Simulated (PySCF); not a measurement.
# C₂H₆ClGa: a look at the electrons, part 3 of 3

Aim: take C₂H₆ClGa and analyse its density (charges, bond critical points, surface potential), see where an electron leaves and enters and measure its response to a uniform field.

PySCF 2.14.0; Gaussian basis, gas phase.

## 6. Response to an electric field (PBE0/def2-tzvp)

input.py reads:

```python
import numpy as np
from pyscf import gto, scf, dft
from pyscf.scf import atom_ks, atom_hf
from scipy.linalg import block_diag

def solve(mol, dm0=None, hcore=None):
    mf = (dft.UKS if mol.spin else dft.RKS)(mol, xc='pbe0')
    mf.grids.level = 3
    mf = mf.density_fit(auxbasis='def2-universal-jkfit')
    mf.conv_tol, mf.max_cycle = 1e-8, 80
    if hcore is not None:
        mf.get_hcore = lambda *args: hcore
    mf.kernel(dm0)
    if not mf.converged:
        mf = mf.newton().run(mf.mo_coeff, mf.mo_occ, max_cycle=30)
    assert mf.converged, 'SCF not converged'
    return mf

mol = gto.M(atom='''
C      1.15826     1.85383    -0.00270
Ga     0.29398    -0.00009     0.00438
C      1.15473    -1.85592    -0.00368
Cl    -1.81155     0.00157    -0.00229
H      1.12163     2.27403    -1.01150
H      2.19888     1.82944     0.32278
H      0.59198     2.51816     0.65561
H      0.69841    -2.46828     0.77899
H      0.96163    -2.34628    -0.96184
H      2.23255    -1.81832     0.15739
''', basis='def2-tzvp', charge=0, spin=0, verbose=4)
field = np.array([0.004, 0.0, 0.0])  # atomic units
mol.set_common_orig(mol.atom_charges() @ mol.atom_coords() / mol.atom_charges().sum())
mf = solve(mol)
out = dict(dm0=mf.make_rdm1(), d0=mf.dip_moment(unit='AU'), e0=mf.e_tot)
for name, sign in (('p', 1), ('m', -1)):
    h = mf.get_hcore() + sign * np.einsum('x,xij->ij', field, mol.intor('int1e_r'))
    mi = solve(mol, mf.make_rdm1(), h)
    out.update({'dm' + name: mi.make_rdm1(), 'd' + name: mi.dip_moment(unit='AU'), 'e' + name: mi.e_tot})
# spherically averaged free atoms, for the promolecule
atm = atom_ks.get_atm_nrks(mol, xc='pbe0')
pro = block_diag(*[(atm[a[0]][2] * atm[a[0]][3]) @ atm[a[0]][2].T for a in mol._atom])
np.savez('result.npz', pro=pro, **out)
```

The run is started by

```
$ OMP_NUM_THREADS=1 python input.py
```

Output:

```text
[ENV] PYSCF_TMPDIR <dir>
[ENV] PYSCF_MAX_MEMORY 2200
[INPUT] verbose = 4
[INPUT] num. atoms = 10
[INPUT] num. electrons = 66
[INPUT] charge = 0
[INPUT] spin (= nelec alpha-beta = 2S) = 0
[INPUT] symmetry False subgroup None
[INPUT] Mole.unit = angstrom
[INPUT] Symbol           X                Y                Z      unit          X                Y                Z       unit  Magmom
[INPUT]  1 C      1.158260000000   1.853830000000  -0.002700000000 AA    2.188794181039   3.503230981502  -0.005102260536 Bohr   0.0
[INPUT]  2 Ga     0.293980000000  -0.000090000000   0.004380000000 AA    0.555541686100  -0.000170075351   0.008277000426 Bohr   0.0
[INPUT]  3 C      1.154730000000  -1.855920000000  -0.003680000000 AA    2.182123447819  -3.507180509103  -0.006954192138 Bohr   0.0
[INPUT]  4 Cl    -1.811550000000   0.001570000000  -0.002290000000 AA   -3.423333360956   0.002966870016  -0.004327472825 Bohr   0.0
[INPUT]  5 H      1.121630000000   2.274030000000  -1.011500000000 AA    2.119573513096   4.297293899045  -1.911457974998 Bohr   0.0
[INPUT]  6 H      2.198880000000   1.829440000000   0.322780000000 AA    4.155280980784   3.457140561324   0.609965798487 Bohr   0.0
[INPUT]  7 H      0.591980000000   2.518160000000   0.655610000000 AA    1.118680071220   4.758632737835   1.238923344526 Bohr   0.0
[INPUT]  8 H      0.698410000000  -2.468280000000   0.778990000000 AA    1.319803622657  -4.664373198741   1.472077753775 Bohr   0.0
[INPUT]  9 H      0.961630000000  -2.346280000000  -0.961840000000 AA    1.817217333166  -4.433826611545  -1.817614175652 Bohr   0.0
[INPUT] 10 H      2.232550000000  -1.818320000000   0.157390000000 AA    4.218908059398  -3.436126806819   0.297423994745 Bohr   0.0

nuclear repulsion = 340.688618884894
number of shells = 75
number of NR pGTOs = 303
number of NR cGTOs = 183
basis = def2-tzvp
ecp = {}

******** <class 'pyscf.df.df_jk.DFRKS'> ********
method = DFRKS
initial guess = minao
damping factor = 0
level_shift factor = 0
DIIS = <class 'pyscf.scf.diis.CDIIS'>
diis_start_cycle = 1
diis_space = 8
diis_damp = 0
SCF conv_tol = 1e-08
SCF conv_tol_grad = None
SCF max_cycles = 80
direct_scf = False
XC library pyscf.dft.libxc version 7.0.0
    S. Lehtola, C. Steigemann, M. J.T. Oliveira, and M. A.L. Marques.,  SoftwareX 7, 1–5 (2018)
XC functionals = pbe0
    C. Adamo and V. Barone.,  J. Chem. Phys. 110, 6158 (1999)
    M. Ernzerhof and G. E. Scuseria.,  J. Chem. Phys. 110, 5029 (1999)
radial grids:
    Treutler-Ahlrichs [JCP 102, 346 (1995); DOI:10.1063/1.469408] (M4) radial grids

becke partition: Becke, JCP 88, 2547 (1988); DOI:10.1063/1.454033
pruning grids: <function nwchem_prune at 0x72f000f47600>
grids dens level: 3
symmetrized grids: False
atomic radii adjust function: <function treutler_atomic_radii_adjust at 0x72f000f47ba0>
small_rho_cutoff = 0
Set gradient conv threshold to 0.0001
Initial guess from minao.
tot grids = 126872
******** <class 'pyscf.df.df.DF'> ********
auxbasis = def2-universal-jkfit
init E= -2463.91135773236
  HOMO = -0.313843994633729  LUMO = -0.0543612844588365  gap/eV = 7.06088
cycle= 1 E= -2464.37796391176  delta_E= -0.467  |g|= 0.86  |ddm|=  2.3
  HOMO = -0.241081856837408  LUMO = -0.0502598695073431  gap/eV = 5.19253
cycle= 2 E= -2464.30730985801  delta_E= 0.0707  |g|= 1.18  |ddm|= 1.19
  HOMO = -0.275168946649426  LUMO = -0.0310071842727702  gap/eV = 6.64398
cycle= 3 E= -2464.48064517454  delta_E= -0.173  |g|= 0.0511  |ddm|= 0.674
  HOMO = -0.285000835706672  LUMO = -0.0358414892750822  gap/eV = 6.77997
cycle= 4 E= -2464.48107504484  delta_E= -0.00043  |g|= 0.0257  |ddm|= 0.059
  HOMO = -0.282032630952983  LUMO = -0.0343328936592648  gap/eV = 6.74025
cycle= 5 E= -2464.48120410407  delta_E= -0.000129  |g|= 0.00396  |ddm|= 0.0194
  HOMO = -0.282096245958229  LUMO = -0.0341698923069309  gap/eV = 6.74642
cycle= 6 E= -2464.48120768579  delta_E= -3.58e-06  |g|= 0.00187  |ddm|= 0.00561
  HOMO = -0.282083921338696  LUMO = -0.0341852774884046  gap/eV = 6.74567
cycle= 7 E= -2464.48120841226  delta_E= -7.26e-07  |g|= 0.000167  |ddm|= 0.00161
  HOMO = -0.282094995584856  LUMO = -0.0342049703824792  gap/eV = 6.74543
cycle= 8 E= -2464.48120841781  delta_E= -5.56e-09  |g|= 8.18e-05  |ddm|= 0.000207
  HOMO = -0.282089451011551  LUMO = -0.0341919526588939  gap/eV = 6.74563
Extra cycle  E= -2464.48120841712  delta_E= 6.96e-10  |g|= 0.000102  |ddm|= 0.000157
converged SCF energy = -2464.48120841712
Dipole moment(X, Y, Z, A.U.):  0.86140, -0.00144, -0.00200

******** <class 'pyscf.df.df_jk.DFRKS'> ********
method = DFRKS
initial guess = minao
damping factor = 0
level_shift factor = 0
DIIS = <class 'pyscf.scf.diis.CDIIS'>
diis_start_cycle = 1
diis_space = 8
diis_damp = 0
SCF conv_tol = 1e-08
SCF conv_tol_grad = None
SCF max_cycles = 80
direct_scf = False
XC library pyscf.dft.libxc version 7.0.0
    S. Lehtola, C. Steigemann, M. J.T. Oliveira, and M. A.L. Marques.,  SoftwareX 7, 1–5 (2018)
XC functionals = pbe0
    C. Adamo and V. Barone.,  J. Chem. Phys. 110, 6158 (1999)
    M. Ernzerhof and G. E. Scuseria.,  J. Chem. Phys. 110, 5029 (1999)
radial grids:
    Treutler-Ahlrichs [JCP 102, 346 (1995); DOI:10.1063/1.469408] (M4) radial grids

becke partition: Becke, JCP 88, 2547 (1988); DOI:10.1063/1.454033
pruning grids: <function nwchem_prune at 0x72f000f47600>
grids dens level: 3
symmetrized grids: False
atomic radii adjust function: <function treutler_atomic_radii_adjust at 0x72f000f47ba0>
small_rho_cutoff = 0
Overwritten attributes  get_hcore  of <class 'pyscf.df.df_jk.DFRKS'>
Set gradient conv threshold to 0.0001
tot grids = 126872
******** <class 'pyscf.df.df.DF'> ********
auxbasis = def2-universal-jkfit
init E= -2464.48465403502
  HOMO = -0.278446330838413  LUMO = -0.0322107316566402  gap/eV = 6.70041
cycle= 1 E= -2464.48505372364  delta_E= -0.0004  |g|= 0.0223  |ddm|= 0.112
  HOMO = -0.2800459224325  LUMO = -0.0327289916686766  gap/eV = 6.72984
cycle= 2 E= -2464.48504834402  delta_E= 5.38e-06  |g|= 0.0251  |ddm|= 0.0468
  HOMO = -0.27891539362334  LUMO = -0.0320040059627118  gap/eV = 6.71880
cycle= 3 E= -2464.48522056042  delta_E= -0.000172  |g|= 0.00325  |ddm|= 0.0227
  HOMO = -0.279187828555152  LUMO = -0.0321899047324941  gap/eV = 6.72116
cycle= 4 E= -2464.48522263246  delta_E= -2.07e-06  |g|= 0.000835  |ddm|= 0.0024
  HOMO = -0.279150803837364  LUMO = -0.032176569573835  gap/eV = 6.72051
cycle= 5 E= -2464.48522269494  delta_E= -6.25e-08  |g|= 0.0002  |ddm|= 0.000486
  HOMO = -0.279138537653459  LUMO = -0.0321722594553826  gap/eV = 6.72029
cycle= 6 E= -2464.48522269963  delta_E= -4.68e-09  |g|= 5.31e-05  |ddm|= 0.000171
  HOMO = -0.279148181515382  LUMO = -0.0321721167654658  gap/eV = 6.72056
Extra cycle  E= -2464.48522269926  delta_E= 3.69e-10  |g|= 7.04e-05  |ddm|= 8.42e-05
converged SCF energy = -2464.48522269926
Dipole moment(X, Y, Z, A.U.):  1.14561, -0.00125, -0.00238

******** <class 'pyscf.df.df_jk.DFRKS'> ********
method = DFRKS
initial guess = minao
damping factor = 0
level_shift factor = 0
DIIS = <class 'pyscf.scf.diis.CDIIS'>
diis_start_cycle = 1
diis_space = 8
diis_damp = 0
SCF conv_tol = 1e-08
SCF conv_tol_grad = None
SCF max_cycles = 80
direct_scf = False
XC library pyscf.dft.libxc version 7.0.0
    S. Lehtola, C. Steigemann, M. J.T. Oliveira, and M. A.L. Marques.,  SoftwareX 7, 1–5 (2018)
XC functionals = pbe0
    C. Adamo and V. Barone.,  J. Chem. Phys. 110, 6158 (1999)
    M. Ernzerhof and G. E. Scuseria.,  J. Chem. Phys. 110, 5029 (1999)
...
initial guess = vsap
damping factor = 0
level_shift factor = 0
diis_start_cycle = 1
diis_space = 12
SCF conv_tol = 1e-09
SCF conv_tol_grad = None
SCF max_cycles = 50
direct_scf = True
direct_scf_tol = 1e-13
XC library pyscf.dft.libxc version 7.0.0
    S. Lehtola, C. Steigemann, M. J.T. Oliveira, and M. A.L. Marques.,  SoftwareX 7, 1–5 (2018)
XC functionals = pbe0
    C. Adamo and V. Barone.,  J. Chem. Phys. 110, 6158 (1999)
    M. Ernzerhof and G. E. Scuseria.,  J. Chem. Phys. 110, 5029 (1999)
radial grids:
    Treutler-Ahlrichs [JCP 102, 346 (1995); DOI:10.1063/1.469408] (M4) radial grids

becke partition: Becke, JCP 88, 2547 (1988); DOI:10.1063/1.454033
pruning grids: <function nwchem_prune at 0x72f000f47600>
grids dens level: 3
symmetrized grids: False
atomic radii adjust function: <function treutler_atomic_radii_adjust at 0x72f000f47ba0>
User specified grid scheme (100, 434)
small_rho_cutoff = 0
Set gradient conv threshold to 3.16228e-05
tot grids = 24752
init E= 303.054333359598
cycle= 1 E= 303.024190358637  delta_E= -0.0301  |g|=    0  |ddm|= 0.594
cycle= 2 E= 303.015986430463  delta_E= -0.0082  |g|=    0  |ddm|= 0.287
cycle= 3 E= 303.009843796605  delta_E= -0.00614  |g|=    0  |ddm|= 0.145
cycle= 4 E= 303.009592519556  delta_E= -0.000251  |g|=    0  |ddm|= 0.0495
cycle= 5 E= 303.009416283864  delta_E= -0.000176  |g|=    0  |ddm|= 0.0248
cycle= 6 E= 303.009408708796  delta_E= -7.58e-06  |g|=    0  |ddm|= 0.00856
cycle= 7 E= 303.009403460963  delta_E= -5.25e-06  |g|=    0  |ddm|= 0.00428
cycle= 8 E= 303.009403232904  delta_E= -2.28e-07  |g|=    0  |ddm|= 0.00148
cycle= 9 E= 303.009403075251  delta_E= -1.58e-07  |g|=    0  |ddm|= 0.000742
cycle= 10 E= 303.009403068386  delta_E= -6.86e-09  |g|=    0  |ddm|= 0.000257
cycle= 11 E= 303.009403063642  delta_E= -4.74e-09  |g|=    0  |ddm|= 0.000129
cycle= 12 E= 303.009403063346  delta_E= -2.96e-10  |g|=    0  |ddm|= 1.56e-05
Extra cycle  E= 303.009403063309  delta_E= -3.7e-11  |g|=    0  |ddm|= 1.89e-05
Atomic HF for atom  C  converged. SCF energy = 303.009403063309

******** <class 'pyscf.scf.atom_ks.AtomSphAverageRKS'> ********
method = AtomSphAverageRKS
initial guess = vsap
damping factor = 0
level_shift factor = 0
diis_start_cycle = 1
diis_space = 12
SCF conv_tol = 1e-09
SCF conv_tol_grad = None
SCF max_cycles = 50
direct_scf = True
direct_scf_tol = 1e-13
XC library pyscf.dft.libxc version 7.0.0
    S. Lehtola, C. Steigemann, M. J.T. Oliveira, and M. A.L. Marques.,  SoftwareX 7, 1–5 (2018)
XC functionals = pbe0
    C. Adamo and V. Barone.,  J. Chem. Phys. 110, 6158 (1999)
    M. Ernzerhof and G. E. Scuseria.,  J. Chem. Phys. 110, 5029 (1999)
radial grids:
    Treutler-Ahlrichs [JCP 102, 346 (1995); DOI:10.1063/1.469408] (M4) radial grids

becke partition: Becke, JCP 88, 2547 (1988); DOI:10.1063/1.454033
pruning grids: <function nwchem_prune at 0x72f000f47600>
grids dens level: 3
symmetrized grids: False
atomic radii adjust function: <function treutler_atomic_radii_adjust at 0x72f000f47ba0>
User specified grid scheme (100, 434)
small_rho_cutoff = 0
Set gradient conv threshold to 3.16228e-05
tot grids = 23144
init E= -1583.77645355428
cycle= 1 E= -1583.75144934611  delta_E= 0.025  |g|=    0  |ddm|= 0.599
cycle= 2 E= -1583.66500715155  delta_E= 0.0864  |g|=    0  |ddm|= 0.934
cycle= 3 E= -1583.8253618847  delta_E= -0.16  |g|=    0  |ddm|= 0.449
cycle= 4 E= -1583.82295409926  delta_E= 0.00241  |g|=    0  |ddm|= 0.183
cycle= 5 E= -1583.82854024102  delta_E= -0.00559  |g|=    0  |ddm|= 0.0948
cycle= 6 E= -1583.82847097538  delta_E= 6.93e-05  |g|=    0  |ddm|= 0.0307
cycle= 7 E= -1583.82862399834  delta_E= -0.000153  |g|=    0  |ddm|= 0.0153
cycle= 8 E= -1583.82862201006  delta_E= 1.99e-06  |g|=    0  |ddm|= 0.00517
cycle= 9 E= -1583.8286264337  delta_E= -4.42e-06  |g|=    0  |ddm|= 0.00262
cycle= 10 E= -1583.82862637641  delta_E= 5.73e-08  |g|=    0  |ddm|= 0.000884
cycle= 11 E= -1583.82862650366  delta_E= -1.27e-07  |g|=    0  |ddm|= 0.000444
cycle= 12 E= -1583.82862650201  delta_E= 1.65e-09  |g|=    0  |ddm|= 0.00015
cycle= 13 E= -1583.82862650572  delta_E= -3.71e-09  |g|=    0  |ddm|= 9.21e-05
cycle= 14 E= -1583.82862650573  delta_E= -1.64e-11  |g|=    0  |ddm|= 3.56e-06
Extra cycle  E= -1583.82862650573  delta_E= 9.09e-13  |g|=    0  |ddm|= 5.31e-06
Atomic HF for atom  Ga  converged. SCF energy = -1583.82862650573

******** <class 'pyscf.scf.atom_ks.AtomSphAverageRKS'> ********
method = AtomSphAverageRKS
initial guess = vsap
damping factor = 0
level_shift factor = 0
diis_start_cycle = 1
diis_space = 12
SCF conv_tol = 1e-09
SCF conv_tol_grad = None
SCF max_cycles = 50
direct_scf = True
direct_scf_tol = 1e-13
XC library pyscf.dft.libxc version 7.0.0
    S. Lehtola, C. Steigemann, M. J.T. Oliveira, and M. A.L. Marques.,  SoftwareX 7, 1–5 (2018)
XC functionals = pbe0
    C. Adamo and V. Barone.,  J. Chem. Phys. 110, 6158 (1999)
    M. Ernzerhof and G. E. Scuseria.,  J. Chem. Phys. 110, 5029 (1999)
radial grids:
    Treutler-Ahlrichs [JCP 102, 346 (1995); DOI:10.1063/1.469408] (M4) radial grids

becke partition: Becke, JCP 88, 2547 (1988); DOI:10.1063/1.454033
pruning grids: <function nwchem_prune at 0x72f000f47600>
grids dens level: 3
symmetrized grids: False
atomic radii adjust function: <function treutler_atomic_radii_adjust at 0x72f000f47ba0>
User specified grid scheme (100, 434)
small_rho_cutoff = 0
Set gradient conv threshold to 3.16228e-05
tot grids = 23744
init E= -119.245987179134
cycle= 1 E= -119.249842397111  delta_E= -0.00386  |g|=    0  |ddm|= 0.126
cycle= 2 E= -119.249996137211  delta_E= -0.000154  |g|=    0  |ddm|= 0.0466
cycle= 3 E= -119.250079776844  delta_E= -8.36e-05  |g|=    0  |ddm|= 0.0273
cycle= 4 E= -119.250086393103  delta_E= -6.62e-06  |g|=    0  |ddm|= 0.0124
cycle= 5 E= -119.250091268186  delta_E= -4.88e-06  |g|=    0  |ddm|= 0.00621
cycle= 6 E= -119.250091455496  delta_E= -1.87e-07  |g|=    0  |ddm|= 0.00209
cycle= 7 E= -119.25009159338  delta_E= -1.38e-07  |g|=    0  |ddm|= 0.00104
cycle= 8 E= -119.250091598682  delta_E= -5.3e-09  |g|=    0  |ddm|= 0.000351
cycle= 9 E= -119.250091602585  delta_E= -3.9e-09  |g|=    0  |ddm|= 0.000176
cycle= 10 E= -119.250091602735  delta_E= -1.5e-10  |g|=    0  |ddm|= 5.91e-05
Extra cycle  E= -119.2500916028  delta_E= -6.55e-11  |g|=    0  |ddm|= 3.92e-05
Atomic HF for atom  Cl  converged. SCF energy = -119.2500916028

******** <class 'pyscf.scf.atom_ks.AtomSphAverageRKS'> ********
method = AtomSphAverageRKS
initial guess = vsap
damping factor = 0
level_shift factor = 0
diis_start_cycle = 1
diis_space = 12
SCF conv_tol = 1e-09
SCF conv_tol_grad = None
SCF max_cycles = 50
direct_scf = True
direct_scf_tol = 1e-13
XC library pyscf.dft.libxc version 7.0.0
    S. Lehtola, C. Steigemann, M. J.T. Oliveira, and M. A.L. Marques.,  SoftwareX 7, 1–5 (2018)
XC functionals = pbe0
    C. Adamo and V. Barone.,  J. Chem. Phys. 110, 6158 (1999)
    M. Ernzerhof and G. E. Scuseria.,  J. Chem. Phys. 110, 5029 (1999)
radial grids:
    Treutler-Ahlrichs [JCP 102, 346 (1995); DOI:10.1063/1.469408] (M4) radial grids

becke partition: Becke, JCP 88, 2547 (1988); DOI:10.1063/1.454033
pruning grids: <function nwchem_prune at 0x72f000f47600>
grids dens level: 3
symmetrized grids: False
atomic radii adjust function: <function treutler_atomic_radii_adjust at 0x72f000f47ba0>
User specified grid scheme (100, 434)
small_rho_cutoff = 0
Set gradient conv threshold to 3.16228e-05
tot grids = 26240
init E= 340.263895883147
cycle= 1 E= 340.253220713899  delta_E= -0.0107  |g|=    0  |ddm|= 0.281
cycle= 2 E= 340.25316271689  delta_E= -5.8e-05  |g|=    0  |ddm|= 0.0157
cycle= 3 E= 340.253162275143  delta_E= -4.42e-07  |g|=    0  |ddm|= 0.00174
cycle= 4 E= 340.253162271871  delta_E= -3.27e-09  |g|=    0  |ddm|= 0.000124
cycle= 5 E= 340.253162271852  delta_E= -1.94e-11  |g|=    0  |ddm|= 6.32e-06
Extra cycle  E= 340.253162271847  delta_E= -5.12e-12  |g|=    0  |ddm|= 5.82e-06
Atomic HF for atom  H  converged. SCF energy = 340.253162271847
```

It took 38 s on 1 thread of AMD EPYC 7R43 (Zen 3), shared host; peak memory 0.89 GiB.

## 7. Post-processing

Change of the density in a field of 0.21 V/Å.

The induced dipole is 0.73 D (along the field); α along this axis, from the fields in both directions, is 71 bohr³ (10.6 Å³).

## 8. What came out

What follows sums up all 3 parts.

```
                                       quantity            value
                 dipole moment (PBE0/def2-tzvp)           2.19 D
                    HOMO, LUMO (PBE0/def2-tzvp)  -7.68, -0.93 eV
    vertical ionisation energy (PBE0/def2-tzvp)          9.60 eV
polarisability along the field (PBE0/def2-tzvp)       71.3 bohr³
```

At PBE0/def2-tzvp: The highest Hirshfeld charge is on Ga2 (+0.49 e), the lowest on C1 (−0.24 e). The ionisation energy from two SCF runs, 9.60 eV, lies 1.9 eV above −ε(HOMO) = 7.68 eV of the same level, PBE0/def2-tzvp, since self-interaction lifts this functional's HOMO. All values hold at the given geometry, in the gas phase.
